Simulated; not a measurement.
# Ga2Pt: scans of the energy surface, part 2 of 2

The task, for Ga2Pt: break the symmetry and see whether a relaxation comes back and disturb the structure and relax it again.

DFT PBE, scalar-relativistic, plane waves, PAW. Earlier steps stand in the parts before.

## 8. Relaxing from there

input.yaml reads:

```yaml
crystal:
  lattice:
    - [-0.0520256871, 2.9722986212, 3.0417458754]
    - [2.8398742401, -0.0224775986, 3.0121977868]
    - [2.9328159367, 3.0356922292, -0.1154192951]
  atoms:
    - { symbol: Ga, position: [0.2508553883, 0.2512418809, 0.2499902971] }
    - { symbol: Ga, position: [0.7491961596, 0.7510487952, 0.7482803915] }
    - { symbol: Pt, position: [-5.15479e-05, -0.0022906761, 0.0017293115] }
basis:
  ecutwfc: 420
kpoints:
  mp_grid: { grid: [10, 10, 10] }
hamiltonian:
  xc: pbe
scf:
  occupations: { method: gaussian, width: 0.15 }
output:
  forces: true
  stress: true
  eigenvalues: true
relax:
  adjacent_minimum: "off"
  f_tol: 0.01
  max_steps: 80
  cell: { stress_tol: 0.1 }
```

Launch:

```sh
$ dft run input.yaml --threads 1 --pin off --max-ram 2560MiB --backend cpu --events-out ev --progress --plain --runs-dir out
```

Log:

```text
Warning: RAYON_NUM_THREADS=1 ignored (pool sized by the plan → 1); use --threads N
Engine: dft, aarch64-unknown-linux-gnu
Pseudopotentials: kind: paw
Pseudopotential: Ga, paw, valence charge 13, recommended cutoff 420 eV (normal), Ga.paw
Pseudopotential: Pt, paw, valence charge 18, recommended cutoff 420 eV (normal), Pt.paw
Functional definition: PBE
  parameter kappa = 0.804
  parameter beta = 0.06672455060314922
  exchange = pbe_x(kappa = kappa, mu = beta*pi^2/3)
  correlation = pbe_c(beta = beta)
Crystal: 3 atoms, lattice volume = 54.131 Å³
Basis set: ecut = 420 eV, 1053 PW (Γ), exchange–correlation on 60×60×60 points (8 copies of the dense FFT grid, shifted against one another)
Bands: 27, of which v1, the nominal top of the filled ones, is band 22 counted from 1 (21 counted from 0)
Symmetry: 1 space group operations
Space group: P1 (ITA 1), of the structure as read, at distance tolerance 3.8e-5 Å
k-points: 504 of 1000 (time reversal used)
Non-local potential: Ga, projectors of the file, l = 0: 2, l = 1: 2, l = 2: 3, l = 3: 1
Non-local potential: Pt, projectors of the file, l = 0: 3, l = 1: 2, l = 2: 2, l = 3: 1
PAW form: soft (Blöchl's): semilocal exchange-correlation on the pseudo side does not see the compensation charge
PAW one-centre angular grid: Ga, 590 points (default); XC on 64 Gauss nodes
PAW one-centre angular grid: Pt, 590 points (default); XC on 64 Gauss nodes
Initial density: superposition of atomic densities (neutral atoms: chi_scale 0, normalization atom), corrected by the library's trained network
Initial wavefunctions: pseudopotential atomic-orbital guess
Functional: x = pbe(κ = 0.804, μ = 0.2195149727645171), c = pbe(β = 0.06672455060314922)
SCF iter   1: F=—  HF=-20090.737538 eV  |F-HF|=—  |Δ(HF+E_count)|=         —  Δρ=1.95e-3  dr2=2.19e-3  ethr=1.77e-3  ⟨swp⟩=5.1  Hψ=51290  notcnv=0
preconditioner: auto → LDOS  [metal: Δε(μ)=0.005 eV  Ē_g=14.598 eV  σ=0.150 eV  W_gap=0.02  n_scr=14 (ndim 8)  ℏωp=30.3 eV  f_vac=0.041  D(μ)=1.22/eV (n_scr^D=8)  β→1.0]
SCF iter   2: F=—  HF=-20090.738508 eV  |F-HF|=—  |Δ(HF+E_count)|=   9.70e-4  Δρ=1.24e-3  dr2=9.18e-4  ethr=4.98e-6  ⟨swp⟩=2.4  Hψ=29699  notcnv=0
SCF iter   3: F=—  HF=-20090.738302 eV  |F-HF|=—  |Δ(HF+E_count)|=   2.06e-4  Δρ=1.83e-4  dr2=1.48e-5  ethr=2.09e-6  ⟨swp⟩=3.0  Hψ=24824  notcnv=0
SCF iter   4: F=—  HF=-20090.738302 eV  |F-HF|=—  |Δ(HF+E_count)|=   6.45e-8  Δρ=6.60e-5  dr2=1.39e-6  ethr=3.37e-8  ⟨swp⟩=2.0  Hψ=22479  notcnv=0
iter 5 did not close the SCF: its close was put off for the readings that it lacked (scf_convergence_deferred on its scf_iter line)
SCF iter   5: F=-20090.738301 eV  HF=-20090.738301 eV  |F-HF|=3.91e-8  |Δ(HF+E_count)|=   7.83e-7  Δρ=1.48e-5  dr2=9.76e-8  ethr=3.15e-9  ⟨swp⟩=2.0  Hψ=22344  notcnv=0
SCF iter   6: F=-20090.738302 eV  HF=-20090.738302 eV  |F-HF|=5.14e-9  |Δ(HF+E_count)|=   6.38e-8  Δρ=3.47e-6  dr2=8.18e-9  ethr=2.22e-10  ⟨swp⟩=4.1  Hψ=53759  notcnv=0
SCF 1 converged in 6 iterations: F = -20090.738302 eV  dr2 = 8.18e-9
relax step   1: F+E_penalty+E_count = -20090.73830152 eV  Δ(F+E_penalty+E_count) = +0.000e0 eV  max|allowed force component| = 3.155e-1 eV/Å  Δτ_max = 0.0000 Å  P = +0.686 GPa  Ω = 54.131 Å³  (6 SCF iters, dr2 threshold 1.00e-7 eV, accepted)
Crystal: 3 atoms, lattice volume = 54.187 Å³
Basis set: ecut = 420 eV, 1043 PW (Γ), exchange–correlation on 60×60×60 points (8 copies of the dense FFT grid, shifted against one another)
Initial density: handed on by an earlier stage of this run
Initial wavefunctions: those handed on with the density
iter 1 solved again at ethr=9.52e-6 eV; its pass at ethr=3.10e-3 eV (dr2=4.19e-3 eV) is discarded
SCF iter   1: F=—  HF=-20090.778251 eV  |F-HF|=—  |Δ(HF+E_count)|=         —  Δρ=3.80e-3  dr2=4.29e-3  ethr=9.52e-6  ⟨swp⟩=2.0  Hψ=80585  notcnv=0
preconditioner: auto → LDOS  [metal: Δε(μ)=0.018 eV  Ē_g=14.614 eV  σ=0.150 eV  W_gap=0.07  n_scr=14 (ndim 8)  ℏωp=30.3 eV  f_vac=0.041  D(μ)=1.17/eV (n_scr^D=8)  β→1.0]
SCF iter   2: F=—  HF=-20090.777862 eV  |F-HF|=—  |Δ(HF+E_count)|=   3.89e-4  Δρ=1.60e-3  dr2=1.91e-3  ethr=9.52e-6  ⟨swp⟩=2.0  Hψ=23829  notcnv=0
SCF iter   3: F=—  HF=-20090.777140 eV  |F-HF|=—  |Δ(HF+E_count)|=   7.21e-4  Δρ=1.95e-4  dr2=1.16e-5  ethr=4.34e-6  ⟨swp⟩=2.0  Hψ=22595  notcnv=0
SCF iter   4: F=—  HF=-20090.777146 eV  |F-HF|=—  |Δ(HF+E_count)|=   5.53e-6  Δρ=4.01e-5  dr2=5.69e-7  ethr=2.63e-8  ⟨swp⟩=2.0  Hψ=23185  notcnv=0
SCF iter   5: F=-20090.777146 eV  HF=-20090.777146 eV  |F-HF|=1.65e-7  |Δ(HF+E_count)|=   4.75e-8  Δρ=1.51e-5  dr2=9.52e-8  ethr=6.82e-10  ⟨swp⟩=7.0  Hψ=73567  notcnv=0
SCF 2 converged in 5 iterations: F = -20090.777146 eV  dr2 = 9.52e-8
relax step   2: F+E_penalty+E_count = -20090.77714586 eV  Δ(F+E_penalty+E_count) = -3.884e-2 eV  max|allowed force component| = 3.455e-2 eV/Å  Δτ_max = 0.0237 Å  P = +0.121 GPa  Ω = 54.187 Å³  energy of the carried Pulay correction = -2.397e-5 eV  (5 SCF iters, dr2 threshold 3.00e-7 eV, accepted)
Crystal: 3 atoms, lattice volume = 54.217 Å³
Basis set: ecut = 420 eV, 1067 PW (Γ), exchange–correlation on 60×60×60 points (8 copies of the dense FFT grid, shifted against one another)
iter 1 solved again at ethr=3.95e-6 eV; its pass at ethr=3.10e-3 eV (dr2=1.74e-3 eV) is discarded
SCF iter   1: F=—  HF=-20090.782521 eV  |F-HF|=—  |Δ(HF+E_count)|=         —  Δρ=3.35e-3  dr2=1.71e-3  ethr=3.95e-6  ⟨swp⟩=2.1  Hψ=83015  notcnv=0
preconditioner: auto → LDOS  [metal: Δε(μ)=0.018 eV  Ē_g=14.617 eV  σ=0.150 eV  W_gap=0.07  n_scr=14 (ndim 8)  ℏωp=30.3 eV  f_vac=0.042  D(μ)=1.19/eV (n_scr^D=8)  β→1.0]
SCF iter   2: F=—  HF=-20090.782450 eV  |F-HF|=—  |Δ(HF+E_count)|=   7.03e-5  Δρ=8.02e-4  dr2=3.73e-4  ethr=3.88e-6  ⟨swp⟩=2.0  Hψ=22692  notcnv=0
SCF iter   3: F=—  HF=-20090.782318 eV  |F-HF|=—  |Δ(HF+E_count)|=   1.32e-4  Δρ=1.45e-4  dr2=2.04e-5  ethr=8.48e-7  ⟨swp⟩=2.0  Hψ=22738  notcnv=0
SCF iter   4: F=—  HF=-20090.782313 eV  |F-HF|=—  |Δ(HF+E_count)|=   4.71e-6  Δρ=2.62e-5  dr2=2.47e-7  ethr=6.82e-10  ⟨swp⟩=6.9  Hψ=88657  notcnv=0
SCF iter   5: F=-20090.782314 eV  HF=-20090.782314 eV  |F-HF|=8.21e-8  |Δ(HF+E_count)|=   1.88e-7  Δρ=1.18e-5  dr2=6.38e-8  ethr=5.60e-10  ⟨swp⟩=3.2  Hψ=60678  notcnv=0
SCF 3 converged in 5 iterations: F = -20090.782314 eV  dr2 = 6.38e-8
relax step   3: F+E_penalty+E_count = -20090.78231351 eV  Δ(F+E_penalty+E_count) = -5.168e-3 eV  max|allowed force component| = 8.893e-4 eV/Å  Δτ_max = 0.0221 Å  P = +0.076 GPa  Ω = 54.217 Å³  energy of the carried Pulay correction = -3.709e-5 eV  (5 SCF iters, dr2 threshold 3.00e-7 eV, accepted)
Crystal: 3 atoms, lattice volume = 54.286 Å³
iter 1 solved again at ethr=3.18e-7 eV; its pass at ethr=3.10e-3 eV (dr2=1.40e-4 eV) is discarded
SCF iter   1: F=—  HF=-20090.782432 eV  |F-HF|=—  |Δ(HF+E_count)|=         —  Δρ=5.36e-4  dr2=5.66e-5  ethr=3.18e-7  ⟨swp⟩=3.0  Hψ=79495  notcnv=0
preconditioner: auto → LDOS  [metal: Δε(μ)=0.038 eV  Ē_g=14.608 eV  σ=0.150 eV  W_gap=0.14  n_scr=14 (ndim 8)  ℏωp=30.2 eV  f_vac=0.042  D(μ)=1.20/eV (n_scr^D=8)  β→1.0]
SCF iter   2: F=—  HF=-20090.782429 eV  |F-HF|=—  |Δ(HF+E_count)|=   2.67e-6  Δρ=1.51e-4  dr2=1.34e-5  ethr=1.29e-7  ⟨swp⟩=2.0  Hψ=22716  notcnv=0
SCF iter   3: F=—  HF=-20090.782425 eV  |F-HF|=—  |Δ(HF+E_count)|=   3.98e-6  Δρ=3.20e-5  dr2=7.54e-7  ethr=3.06e-8  ⟨swp⟩=2.0  Hψ=22803  notcnv=0
SCF iter   4: F=-20090.782425 eV  HF=-20090.782425 eV  |F-HF|=4.29e-9  |Δ(HF+E_count)|=   1.73e-7  Δρ=5.56e-6  dr2=1.23e-8  ethr=1.87e-10  ⟨swp⟩=5.1  Hψ=80329  notcnv=0
SCF 4 converged in 4 iterations: F = -20090.782425 eV  dr2 = 1.23e-8
relax step   4: F+E_penalty+E_count = -20090.78242471 eV  Δ(F+E_penalty+E_count) = -1.112e-4 eV  max|allowed force component| = 1.612e-4 eV/Å  Δτ_max = 0.0031 Å  P = -0.062 GPa  Ω = 54.286 Å³  energy of the carried Pulay correction = -6.680e-5 eV  (4 SCF iters, dr2 threshold 8.22e-8 eV, accepted)
Initial wavefunctions: pseudopotential atomic-orbital guess (no wavefunctions were taken with the density)
iter 1 solved again at ethr=1.88e-8 eV; its pass at ethr=3.10e-3 eV (dr2=8.28e-6 eV) is discarded
SCF iter   1: F=—  HF=-20090.781138 eV  |F-HF|=—  |Δ(HF+E_count)|=         —  Δρ=5.04e-4  dr2=3.54e-6  ethr=1.88e-8  ⟨swp⟩=4.0  Hψ=93521  notcnv=0
preconditioner: auto → LDOS  [metal: Δε(μ)=0.036 eV  Ē_g=14.608 eV  σ=0.150 eV  W_gap=0.13  n_scr=14 (ndim 8)  ℏωp=30.2 eV  f_vac=0.043  D(μ)=1.20/eV (n_scr^D=8)  β→1.0]
SCF iter   2: F=—  HF=-20090.782452 eV  |F-HF|=—  |Δ(HF+E_count)|=   1.31e-3  Δρ=1.90e-5  dr2=1.81e-7  ethr=8.04e-9  ⟨swp⟩=2.1  Hψ=17725  notcnv=0
SCF iter   3: F=—  HF=-20090.782452 eV  |F-HF|=—  |Δ(HF+E_count)|=   4.77e-8  Δρ=9.39e-6  dr2=2.96e-8  ethr=4.12e-10  ⟨swp⟩=2.0  Hψ=22805  notcnv=0
SCF iter   4: F=—  HF=-20090.782452 eV  |F-HF|=—  |Δ(HF+E_count)|=   2.79e-9  Δρ=4.02e-6  dr2=6.79e-9  ethr=6.74e-11  ⟨swp⟩=2.0  Hψ=22712  notcnv=0
SCF iter   5: F=—  HF=-20090.782452 eV  |F-HF|=—  |Δ(HF+E_count)|=   3.59e-9  Δρ=1.44e-6  dr2=1.21e-9  ethr=1.54e-11  ⟨swp⟩=2.0  Hψ=22573  notcnv=0
SCF iter   6: F=-20090.782452 eV  HF=-20090.782452 eV  |F-HF|=5.09e-11  |Δ(HF+E_count)|=  1.46e-11  Δρ=3.78e-7  dr2=7.07e-11  ethr=1.00e-12  ⟨swp⟩=3.1  Hψ=60594  notcnv=0
SCF 5 converged in 6 iterations: F = -20090.782452 eV  dr2 = 7.07e-11
relax step   5: F+E_penalty+E_count = -20090.78245221 eV  Δ(F+E_penalty+E_count) = -2.750e-5 eV  max|allowed force component| = 2.361e-4 eV/Å  Δτ_max = 0.0000 Å  P = -0.063 GPa  Ω = 54.286 Å³  stress off target by 8.03e-2 GPa  SCF on the basis re-selected at this cell (its energy is not comparable with the rows above)  (6 SCF iters)
basis re-selected at this cell: Δ(F+E_penalty+E_count) = -2.750e-5 eV, ΔP = -0.000 GPa vs the last step (what re-selecting the basis moved, of the pressure what is left beyond the Pulay correction that the steps carried, after the strain that the cell walked since its last selection, with what the two solves' SCF thresholds leave and, on support functions, any second-order correction that the steps lacked; it is no measure of the basis error at this ecutwfc). This SCF's stress stands 8.03e-2 GPa from its target on what of the cell is left free (relax.cell.stress_tol is 1.00e-1 GPa) and its largest allowed force component is 2.36e-4 eV/Å (relax.f_tol is 1.00e-2 eV/Å): within both
SCF converged after 6 iterations
Free energy (F): -20090.782452 eV
Harris-Foulkes:  -20090.782452 eV  (|F-HF|=5.09e-11)
Internal energy: -20090.768970 eV  (E = F + TS)
E sigma→0 (E₀):  -20090.775711 eV
Entropy (-TS):   -0.013483 eV (-4.494 meV/atom)
Fermi energy:    12.953549 eV
--- Per-component energies (eV) ---
  E_band       = -307.358388
  E_kinetic    = 870.008528
  E_local      = -5707.164626  (includes V_loc(G=0)·N_el)
  E_nonlocal   = 1048.587223
  E_hartree    = 2507.338392
  E_xc         = -400.423917
  E_vxc        = -419.478883  (∫ρ·V_xc dr)
  E_paw        = -13433.072535  (= ΣΔE_a)
  E_vpaw       = -1113.987719  (= ΣTr[D̂ρ^β])
  E_aug_tail   = -0.000025  (compensation charges beyond the density's cutoff)
  E_ewald      = -4976.042010
  E_smearing   = -0.013483  (= −TS)
  E_closure    = 0.000000  (closes the sum)
  Σ components = -20090.782452   (vs F -20090.782452, Δ=0.00e0)
--- Forces (eV/Å), atoms counted from 1 ---
  atom   1  Ga    -0.00023627    -0.00019039     0.00019631
  atom   2  Ga     0.00020514     0.00018580    -0.00020520
  atom   3  Pt     0.00003076     0.00000560     0.00000779
  max |Σ_I F_I| component: 1.10e-6 eV/Å
--- Stress (GPa, compression-positive) ---
       -0.047756      -0.004238       0.005739
       -0.004238      -0.062742       0.004293
        0.005739       0.004293      -0.077773
  P = ⅓ Tr σ = -0.0628 GPa (-0.628 kbar)
--- Band table (eV; the first three rows and the last of 504) ---
  k-point 0: bands = ["-85.6548", "-39.8956", "-39.8952", "-39.8948", "-2.0192", "-2.0185", "-1.9287", "-1.9285", "-1.9282", "-1.7779", "-1.7776", "-1.7774", "-1.6580", "-1.6574", "2.2163", "8.1854", "8.1866", "8.1874", "9.7951", "9.7979", "12.8336", "17.9299", "17.9376", "17.9454", "17.9850", "17.9946", "18.0033"]
  k-point 1: bands = ["-85.6548", "-39.8957", "-39.8953", "-39.8948", "-2.0102", "-2.0096", "-1.9304", "-1.9249", "-1.9246", "-1.7812", "-1.7809", "-1.7778", "-1.6672", "-1.6667", "2.3518", "7.9887", "8.2417", "8.2424", "9.7696", "9.7723", "13.0353", "15.9120", "16.9982", "16.9994", "18.5714", "18.5832", "18.5940"]
  k-point 2: bands = ["-85.6548", "-39.8961", "-39.8954", "-39.8950", "-1.9844", "-1.9838", "-1.9315", "-1.9141", "-1.9139", "-1.7911", "-1.7909", "-1.7830", "-1.6936", "-1.6932", "2.7498", "7.5290", "8.3818", "8.3820", "9.7247", "9.7270", "12.8256", "14.6862", "16.0261", "16.0295", "17.9466", "18.4895", "18.4978"]
  k-point 503: bands = ["-85.6548", "-39.8973", "-39.8958", "-39.8952", "-1.8924", "-1.8626", "-1.8623", "-1.8479", "-1.8479", "-1.8452", "-1.8449", "-1.8410", "-1.8261", "-1.8259", "4.5836", "6.0606", "8.6301", "8.6318", "9.6938", "9.8961", "9.8966", "14.2287", "14.2400", "15.8997", "16.6584", "18.1621", "18.1640"]
--- Relaxed structure (4 steps of the walk, 4 accepted, 1 SCFs on fresh bases) ---
  F+E_penalty+E_count = -20090.78245221 eV   max|allowed force component| = 2.361e-4 eV/Å   (the final SCF, on the basis selected at the relaxed cell)
  cell:  # Å, volume = 54.2863 Å³
    - [-4.755644418073801e-5, 3.004991766673713, 3.00661218269033]
    - [3.0033312280162203, -1.0026905664164976e-6, 3.006524619429939]
    - [3.003965214934329, 3.005584679779433, -0.0007042742969848304]
  atoms:
    - { symbol: Ga, position: [0.2499659402770782, 0.24995213543468814, 0.25013344363450174] }
    - { symbol: Ga, position: [0.7500337778552151, 0.750048413393892, 0.7498670020781829] }
    - { symbol: Pt, position: [2.8186770698333454e-7, -5.488285803151033e-7, -4.456126851124921e-7] }
```

Run time: 7 min. Hardware: 1 thread of Arm Neoverse V1, shared host; peak memory 0.91 GiB.

Relaxation path:

```csv
step,E - E(step 1) (eV/cell),largest force component (eV/Å),pressure (GPa),volume (Å³)
1,0.0000,0.3155,0.69,54.13
2,-0.0388,0.0345,0.12,54.19
3,-0.0440,0.0009,0.08,54.22
4,-0.0441,0.0002,-0.06,54.29
5,-0.0441,0.0002,-0.06,54.29
```

Step 1 is the start. Step 5 repeats the geometry before it on a plane-wave basis chosen anew for that cell, so its energy need not be comparable with the rows above.

|  | before | after | change |
| --- | --- | --- | --- |
| a (Å) | 4.253 | 4.251 | -0.1 % |
| b (Å) | 4.140 | 4.250 | +2.7 % |
| c (Å) | 4.223 | 4.249 | +0.6 % |
| α (°) | 63.09 | 60.03 | -4.8 % |
| β (°) | 61.68 | 60.01 | -2.7 % |
| γ (°) | 59.46 | 59.97 | +0.9 % |
| volume (Å³/atom) | 18.04 | 18.10 | +0.3 % |
| shortest distance (Å) | 2.550 | 2.603 | +2.0 % |
| space group (0.01 Å) | P1 | Fm-3m | changed |

## 9. The disturbance

Atom 2 moved 0.15 Å. Displacements in the unstrained cell, with the mean shift removed:

```
atom  ux (Å)  uy (Å)  uz (Å)
 Ga1  -0.023   0.042   0.014
 Ga2   0.046  -0.084  -0.029
 Pt3  -0.023   0.042   0.014
```

## 10. The disturbed cell, one point

input.yaml reads:

```yaml
crystal:
  lattice:
    - [0.0, 3.0040912117, 3.0040912117]
    - [3.0040912117, 0.0, 3.0040912117]
    - [3.0040912117, 3.0040912117, 0.0]
  atoms:
    - { symbol: Ga, position: [0.2632245775, 0.24154882, 0.2507211251] }
    - { symbol: Ga, position: [0.723550845, 0.76690236, 0.7485577498] }
    - { symbol: Pt, position: [0.0132245775, -0.00845118, 0.0007211251] }
basis:
  ecutwfc: 420
kpoints:
  mp_grid: { grid: [10, 10, 10] }
hamiltonian:
  xc: pbe
scf:
  occupations: { method: gaussian, width: 0.15 }
output:
  forces: true
  stress: true
  eigenvalues: true
```

Launch:

```sh
$ dft run input.yaml --threads 1 --pin off --max-ram 2560MiB --backend cpu --events-out ev --progress --plain --runs-dir out
```

Log, shortened:

```text
Warning: RAYON_NUM_THREADS=1 ignored (pool sized by the plan → 1); use --threads N
[...]
[... 4 set-up lines as earlier in the session ...]
[...]
Crystal: 3 atoms, lattice volume = 54.221 Å³
Basis set: ecut = 420 eV, 1067 PW (Γ), exchange–correlation on 60×60×60 points (8 copies of the dense FFT grid, shifted against one another)
Bands: 27, of which v1, the nominal top of the filled ones, is band 22 counted from 1 (21 counted from 0)
[... 2 set-up lines as earlier in the session ...]
k-points: 504 of 1000 (time reversal used)
[...]
SCF iter   1: F=—  HF=-20090.717924 eV  |F-HF|=—  |Δ(HF+E_count)|=         —  Δρ=1.84e-3  dr2=2.21e-3  ethr=1.77e-3  ⟨swp⟩=5.1  Hψ=51191  notcnv=0
[...]
SCF iter   6: F=-20090.718659 eV  HF=-20090.718659 eV  |F-HF|=3.79e-9  |Δ(HF+E_count)|=   8.34e-8  Δρ=2.97e-6  dr2=5.01e-9  ethr=1.69e-10  ⟨swp⟩=4.1  Hψ=48137  notcnv=0
[...]
SCF converged after 6 iterations
Free energy (F): -20090.718659 eV
[...]
E sigma→0 (E₀):  -20090.712399 eV
Entropy (-TS):   -0.012519 eV (-4.173 meV/atom)
Fermi energy:    12.972380 eV
[...]
--- Forces (eV/Å), atoms counted from 1 ---
  atom   1  Ga     0.10826523    -0.20239545    -0.06990108
  atom   2  Ga    -0.46466120     0.70539402     0.38404044
  atom   3  Pt     0.35640946    -0.50302374    -0.31415704
[...]
--- Stress (GPa, compression-positive) ---
        0.809201      -1.376802      -2.803216
       -1.376802       0.787415       1.779493
       -2.803216       1.779493       0.827534
  P = ⅓ Tr σ = 0.8081 GPa (8.081 kbar)
--- Band table (eV; the first three rows and the last of 504) ---
[... band rows left out ...]
[...]
```

Wall time 62 s (1 thread of Arm Neoverse V1, shared host); peak memory 0.85 GiB.

## 11. Changed: occupations.method cold, occupations.width 0.005, lower_state_search standard

input.yaml, as its differences from that of step 10:

```diff
@@ -16,6 +16,7 @@
 scf:
-  occupations: { method: gaussian, width: 0.15 }
+  occupations: { method: cold, width: 0.005 }
+  lower_state_search: standard
 output:
   forces: true
+  eigenvalues: true
   stress: true
-  eigenvalues: true
```

Launch:

```sh
$ dft run input.yaml --threads 1 --pin off --max-ram 2560MiB --backend cpu --events-out ev --progress --plain --runs-dir out
```

Log, shortened:

```text
Warning: RAYON_NUM_THREADS=1 ignored (pool sized by the plan → 1); use --threads N
[...]
[... 4 set-up lines as earlier in the session ...]
[...]
Crystal: 3 atoms, lattice volume = 54.221 Å³
Basis set: ecut = 420 eV, 1067 PW (Γ), exchange–correlation on 60×60×60 points (8 copies of the dense FFT grid, shifted against one another)
Bands: 27, of which v1, the nominal top of the filled ones, is band 22 counted from 1 (21 counted from 0)
[... 2 set-up lines as earlier in the session ...]
k-points: 504 of 1000 (time reversal used)
[...]
Free energy (F): -20090.713209 eV
[...]
E sigma→0 (E₀):  -20090.713207 eV
Entropy (-TS):   -0.000005 eV (-0.002 meV/atom)
Fermi energy:    12.980702 eV
Step filling:    the computed levels leave a gap of 0.0008 eV = 0.2 smearing widths at the electron count; against every level under it full and every level over it empty, smearing changes F+E_penalty+E_count by -2.17e-3 meV and its σ→0 estimate by -5.75e-4 meV
[...]
--- Forces (eV/Å), atoms counted from 1 ---
  atom   1  Ga     0.11176636    -0.20147722    -0.06824797
  atom   2  Ga    -0.46793868     0.70367173     0.38206022
  atom   3  Pt     0.35618546    -0.50220951    -0.31381881
[...]
--- Stress (GPa, compression-positive) ---
        0.753664      -1.459776      -2.799386
       -1.459776       0.730153       1.819217
       -2.799386       1.819222       0.792949
  P = ⅓ Tr σ = 0.7589 GPa (7.589 kbar)
--- Band table (eV; the first three rows and the last of 504) ---
[... band rows left out ...]
[...]
```

Run time: 64 s. Hardware: 1 thread of Arm Neoverse V1, shared host; peak memory 0.85 GiB.

| run | ending | energy change | pressure (GPa) | gap (eV) | force (eV/Å) | cycles | time |
| --- | --- | --- | --- | --- | --- | --- | --- |
| step 10 | converged | 0 | 0.8 | 0.00 | 0.93 | 6 | 62 s |
| variant | converged | -0.3 meV/atom (σ→0) | 0.8 | 0.00 | 0.93 | 6 | 64 s |

Changing the smearing and search for lower states leaves the energy as it was (-0.3 meV/atom).

## 12. Results

This closing draws on all 2 parts. Changes of volume or cell count from the first structure of part 1.

| quantity | value |
| --- | --- |
| cost of the disturbance (test of stability by relaxation, step 5) | 14.7 meV/atom |
| end of the relaxation, from the reference (test of stability by relaxation, step 5) | -0.0 meV/atom |
| final space group (test of stability by relaxation, step 5) | Fm-3m (tolerance 0.05 Å; reference Fm-3m) |
| volume change (test of stability by relaxation, step 5) | +0.12 % |
| step 7, run with scf.algorithm direct_min (against step 6) | 0.0 meV/atom |
| step 11, run with occupations.method cold, occupations.width 0.005, lower_state_search standard (against step 10) | -0.3 meV/atom |

In words: Test of stability by relaxation, step 5: the relaxation returns to the undisturbed structure, within 1.5 meV/atom: a sign of a true local minimum against this disturbance. Spin-orbit coupling is left out for Pt.
